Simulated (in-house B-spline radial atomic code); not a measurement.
**U⁷⁺: binding energies from hole states**

How much more does a second hole in U⁷⁺ cost because of the first?

Program: in-house B-spline radial atomic code version 1. Level of theory: Dirac-Hartree-Fock, average of configuration, Fermi nucleus, basis-set limit. These are calculated values, not measurements, unless marked.

### Step 1. The system

```
element       : uranium (Z = 92)
charge        : +7
electrons     : 85
configuration : [Xe] 4f14 5d10 6s2 6p5
Hamiltonian   : Dirac-Coulomb
nucleus       : Fermi, rms radius 5.857 fm
```

The outer shells:

[Xe] 4f14 5d10 6s2 6p5
```
[Xe] core
4f [↑↓][↑↓][↑↓][↑↓][↑↓][↑↓][↑↓]
5d [↑↓][↑↓][↑↓][↑↓][↑↓]
6s [↑↓]
6p [↑↓][↑↓][↑ ]
```

The boxes draw the filling by Hund's rule, which heavy ions in jj coupling don't follow; these runs average over all states of the configuration.

Input settings:

```ini
Z = 92
electrons = 85.0
configuration = [Xe] 4f14 5d10 6s2 6p5
hamiltonian = dirac
method = hf
spin_polarised = False
nucleus = fermi
rms_radius = 5.8571
mass_number = 238
atomic_mass = 238.050786936
speed_of_light = 137.035999084
```

From the earlier run of the reference: total energy -28042.624309 hartree. Levels, eight at most:

| orbital | occupation | energy (eV) | <r> (bohr) |
| --- | --- | --- | --- |
| 5s1/2 | 2 | -434.33 | 0.6693 |
| 5p1/2 | 2 | -366.68 | 0.6965 |
| 5p3/2 | 4 | -310.60 | 0.7693 |
| 5d3/2 | 4 | -206.96 | 0.8537 |
| 5d5/2 | 6 | -198.29 | 0.8792 |
| 6s1/2 | 2 | -138.48 | 1.397 |
| 6p1/2 | 1.66667 | -115.00 | 1.501 |
| 6p3/2 | 3.33333 | -102.38 | 1.647 |

Single holes known from earlier runs (ΔSCF): 1s 116430.8 eV, 3d5/2 3664.18 eV, 4p1/2 1391.40 eV, 4f7/2 483.58 eV.

### Step 2. The 3d5/2 and 4f7/2 holes

In configurations, a minus sign after the shell means j = l − 1/2 and a plus sign j = l + 1/2; the count of electrons follows.

The settings differ from step 1 so:

```diff
@@ -1,4 +1,4 @@
 Z = 92
-electrons = 85.0
-configuration = [Xe] 4f14 5d10 6s2 6p5
+electrons = 83.0
+configuration = 1s2 2s2 2p6 3s2 3p6 3d-4 3d+5 4s2 4p6 4d10 4f-6 4f+7 5s2 5p6 5d10 6s2 6p5
 hamiltonian = dirac
```

From the run's result record (rounded, not every field):

```text
{
  "status": "converged",
  "iterations": 10,
  "energy [hartree]": {"total": -27888.2801252, "kinetic": 34131.7294146, "nuclear": -71402.9396977, "coulomb": 9831.80498124, "exact_exchange": -448.874823274},
  "breit [hartree]": {"gaunt": 41.80674, "retardation": -4.399979, "frequency_dependence": -1.004177},
  "qed [hartree]": {"self_energy": 33.90313, "uehling": -8.446904, "wichmann_kroll": 0.4499788},
  "total_with_corrections [hartree]": -27825.9343487,
  "orbitals [hartree, bohr; first row names the columns]": [
    ["name", "occ", "eps", "<r>"],
    ["1s1/2", 2.0, -4289.4013, 0.013659],
    ["2s1/2", 2.0, -816.46623, 0.056511],
    ["2p1/2", 2.0, -786.81577, 0.045825],
    ["2p3/2", 4.0, -645.80914, 0.055987],
    ["3s1/2", 2.0, -215.64402, 0.14661],
    ["3p1/2", 2.0, -202.39524, 0.13781],
    ["3p3/2", 4.0, -169.09206, 0.15593],
    ["3d3/2", 4.0, -148.46778, 0.1345],
    ["3d5/2", 5.0, -141.67105, 0.1406],
    ["4s1/2", 2.0, -61.604591, 0.31667],
    ["4p1/2", 2.0, -55.52891, 0.31471],
    ["4p3/2", 4.0, -46.565526, 0.3489],
    ["4d3/2", 4.0, -36.875932, 0.34408],
    ["4d5/2", 6.0, -35.070946, 0.35409],
    ["4f5/2", 6.0, -22.362358, 0.3396],
    ["4f7/2", 7.0, -21.821523, 0.34533],
    ["5s1/2", 2.0, -18.387978, 0.65256],
    ["5p1/2", 2.0, -15.847907, 0.67589],
    ["5p3/2", 4.0, -13.615072, 0.74425],
    ["5d3/2", 4.0, -9.6735317, 0.81211],
    ["5d5/2", 6.0, -9.2996622, 0.83582],
    ["6s1/2", 2.0, -6.5466165, 1.3166],
    ["6p1/2", 1.6667, -5.6060013, 1.3993],
    ["6p3/2", 3.3333, -5.0488761, 1.5263]
  ],
  "sum_r [bohr^k]": {"-1": 776.268, "1": 37.45379, "2": 32.86065},
  "energy_minus_base [hartree]": 154.344184,
  "energy_minus_base_with_corrections [hartree]": 154.168522
}
```

It took 1.5 s on 1 thread, shared host.

energy_minus_base is the energy less that of the reference run.

### Step 3. The 3d5/2 and 4p1/2 holes

Input settings:

```ini
Z = 92
electrons = 83.0
configuration = 1s2 2s2 2p6 3s2 3p6 3d-4 3d+5 4s2 4p-1 4p+4 4d10 4f14 5s2 5p6 5d10 6s2 6p5
hamiltonian = dirac
method = hf
spin_polarised = False
nucleus = fermi
rms_radius = 5.8571
mass_number = 238
atomic_mass = 238.050786936
speed_of_light = 137.035999084
```

Main fields:

```text
{
  "status": "converged",
  "iterations": 10,
  "energy [hartree]": {"total": -27854.6826904, "kinetic": 34067.8431509, "nuclear": -71296.1358238, "coulomb": 9820.06091078, "exact_exchange": -446.45092823},
  "breit [hartree]": {"gaunt": 41.60072, "retardation": -4.377089, "frequency_dependence": -1.008503},
  "qed [hartree]": {"self_energy": 33.88436, "uehling": -8.441586, "wichmann_kroll": 0.4496319},
  "total_with_corrections [hartree]": -27792.5380645,
  "orbitals [hartree, bohr; first row names the columns]": [
    ["name", "occ", "eps", "<r>"],
    ["1s1/2", 2.0, -4290.3718, 0.013658],
    ["2s1/2", 2.0, -816.96872, 0.0565],
    ["2p1/2", 2.0, -787.31954, 0.045821],
    ["2p3/2", 4.0, -646.32444, 0.055972],
    ["3s1/2", 2.0, -215.79987, 0.14656],
    ["3p1/2", 2.0, -202.4555, 0.13789],
    ["3p3/2", 4.0, -169.27137, 0.15587],
    ["3d3/2", 4.0, -148.61995, 0.1344],
    ["3d5/2", 5.0, -141.90093, 0.14056],
    ["4s1/2", 2.0, -61.448133, 0.3167],
    ["4p1/2", 1.0, -55.66445, 0.316],
    ["4p3/2", 4.0, -46.598468, 0.34881],
    ["4d3/2", 4.0, -36.702242, 0.34431],
    ["4d5/2", 6.0, -35.200712, 0.35375],
    ["4f5/2", 6.0, -22.331385, 0.33951],
    ["4f7/2", 8.0, -21.895417, 0.34498],
    ["5s1/2", 2.0, -18.393415, 0.65234],
    ["5p1/2", 2.0, -15.81851, 0.67539],
    ["5p3/2", 4.0, -13.62623, 0.74374],
    ["5d3/2", 4.0, -9.6695092, 0.812],
    ["5d5/2", 6.0, -9.3135309, 0.83487],
    ["6s1/2", 2.0, -6.5475611, 1.3164],
    ["6p1/2", 1.6667, -5.6003357, 1.4002],
    ["6p3/2", 3.3333, -5.0512928, 1.5257]
  ],
  "sum_r [bohr^k]": {"-1": 775.107, "1": 37.46951, "2": 32.86647},
  "energy_minus_base [hartree]": 187.941619,
  "energy_minus_base_with_corrections [hartree]": 187.564806
}
```

Run time: 1.6 s. Hardware: 1 thread, shared host.

Radial density 4πr²n(r) and radial functions P(r) = rR(r):

| r (bohr) | 4πr²n | 3d5/2 | 4p3/2 | 6p3/2 |
| --- | --- | --- | --- | --- |
| 0.00151 | 38.54 | 0.0002 | 0.0133 | 0.0033 |
| 0.00232 | 62.90 | 0.0006 | 0.0287 | 0.0071 |
| 0.00356 | 94.56 | 0.0022 | 0.0606 | 0.0149 |
| 0.00548 | 126.4 | 0.0073 | 0.1245 | 0.0306 |
| 0.00842 | 142.4 | 0.0234 | 0.2427 | 0.0596 |
| 0.0129 | 133.4 | 0.0714 | 0.4347 | 0.1067 |
| 0.0199 | 125.7 | 0.2073 | 0.6862 | 0.1678 |
| 0.0306 | 158.1 | 0.5383 | 0.8450 | 0.2046 |
| 0.0470 | 174.8 | 1.1976 | 0.5808 | 0.1348 |
| 0.0723 | 140.2 | 2.1354 | -0.3386 | -0.0948 |
| 0.111 | 165.2 | 2.7449 | -1.1806 | -0.2809 |
| 0.171 | 120.5 | 2.2041 | -0.3485 | -0.0156 |
| 0.263 | 121.0 | 0.9102 | 1.6035 | 0.3914 |
| 0.404 | 78.86 | 0.1578 | 1.7426 | -0.0526 |
| 0.621 | 41.23 | 0.0091 | 0.5404 | -0.5781 |
| 0.956 | 20.78 | -0.0021 | 0.0445 | 0.2791 |
| 1.47 | 8.428 | -0.0009 | 0.0006 | 1.0036 |
| 2.26 | 1.116 | -0.0001 | -0.0001 | 0.4705 |
| 3.47 | 0.008790 | 0.0000 | 0.0000 | 0.0465 |
| 5.34 | 1.002e-06 | 0.0000 | 0.0000 | 0.0005 |

Clear maxima of the radial density (full grid of the record): 0.0084, 0.038, 0.11, 0.26 bohr.

### Step 4. The 1s and 1s holes

Input settings:

```ini
Z = 92
electrons = 83.0
configuration = 2s2 2p6 3s2 3p6 3d10 4s2 4p6 4d10 4f14 5s2 5p6 5d10 6s2 6p5
hamiltonian = dirac
method = hf
spin_polarised = False
nucleus = fermi
rms_radius = 5.8571
mass_number = 238
atomic_mass = 238.050786936
speed_of_light = 137.035999084
```

Main fields:

```text
{
  "status": "converged",
  "iterations": 10,
  "energy [hartree]": {"total": -19421.9291153, "kinetic": 22655.109605, "nuclear": -51050.1473888, "coulomb": 9359.58662561, "exact_exchange": -386.47795708},
  "breit [hartree]": {"gaunt": 14.49171, "retardation": -1.473233, "frequency_dependence": -0.0692193},
  "qed [hartree]": {"self_energy": 8.583853, "uehling": -1.767339, "wichmann_kroll": 0.0940364},
  "total_with_corrections [hartree]": -19402.0390846,
  "orbitals [hartree, bohr; first row names the columns]": [
    ["name", "occ", "eps", "<r>"],
    ["2s1/2", 2.0, -843.74044, 0.055568],
    ["2p1/2", 2.0, -824.4439, 0.04458],
    ["2p3/2", 4.0, -672.29705, 0.054816],
    ["3s1/2", 2.0, -222.18089, 0.14403],
    ["3p1/2", 2.0, -210.70325, 0.13438],
    ["3p3/2", 4.0, -175.11285, 0.15266],
    ["3d3/2", 4.0, -153.6231, 0.13139],
    ["3d5/2", 6.0, -146.31388, 0.13689],
    ["4s1/2", 2.0, -62.934786, 0.31182],
    ["4p1/2", 2.0, -57.217598, 0.30814],
    ["4p3/2", 4.0, -47.710348, 0.34282],
    ["4d3/2", 4.0, -37.621006, 0.33819],
    ["4d5/2", 6.0, -35.815374, 0.34888],
    ["4f5/2", 6.0, -22.308981, 0.33645],
    ["4f7/2", 8.0, -21.834935, 0.34168],
    ["5s1/2", 2.0, -18.621611, 0.64507],
    ["5p1/2", 2.0, -16.152988, 0.6651],
    ["5p3/2", 4.0, -13.805015, 0.7348],
    ["5d3/2", 4.0, -9.7506978, 0.80376],
    ["5d5/2", 6.0, -9.368646, 0.82772],
    ["6s1/2", 2.0, -6.598105, 1.3059],
    ["6p1/2", 1.6667, -5.6743822, 1.3826],
    ["6p3/2", 3.3333, -5.0924891, 1.5126]
  ],
  "sum_r [bohr^k]": {"-1": 554.9244, "1": 37.44239, "2": 32.31983},
  "energy_minus_base [hartree]": 8620.69519,
  "energy_minus_base_with_corrections [hartree]": 8578.06379
}
```

It took 1.4 s on 1 thread, shared host.

### Step 5. Binding energies

| two holes | ΔSCF (eV) | less the two single holes (eV) |
| --- | --- | --- |
| 3d5/2 and 4f7/2 | 4199.92 | 52.16 |
| 3d5/2 and 4p1/2 | 5114.15 | 58.57 |
| 1s and 1s | 234581.1 | 1719.50 |

**Reading.** Two holes cost more than the sum of each, because the second electron leaves a more charged ion. The excess runs from 52.2 eV (3d5/2 and 4f7/2) to 1719.5 eV (1s and 1s); it tends to be largest where both holes are compact. Two partly filled shells share a symmetry and can mix in the average, which may lower the energy, in these hole states: 3d5/2 and 4p1/2; 4p1/2. Values are for the free ion, measured from the vacuum level.
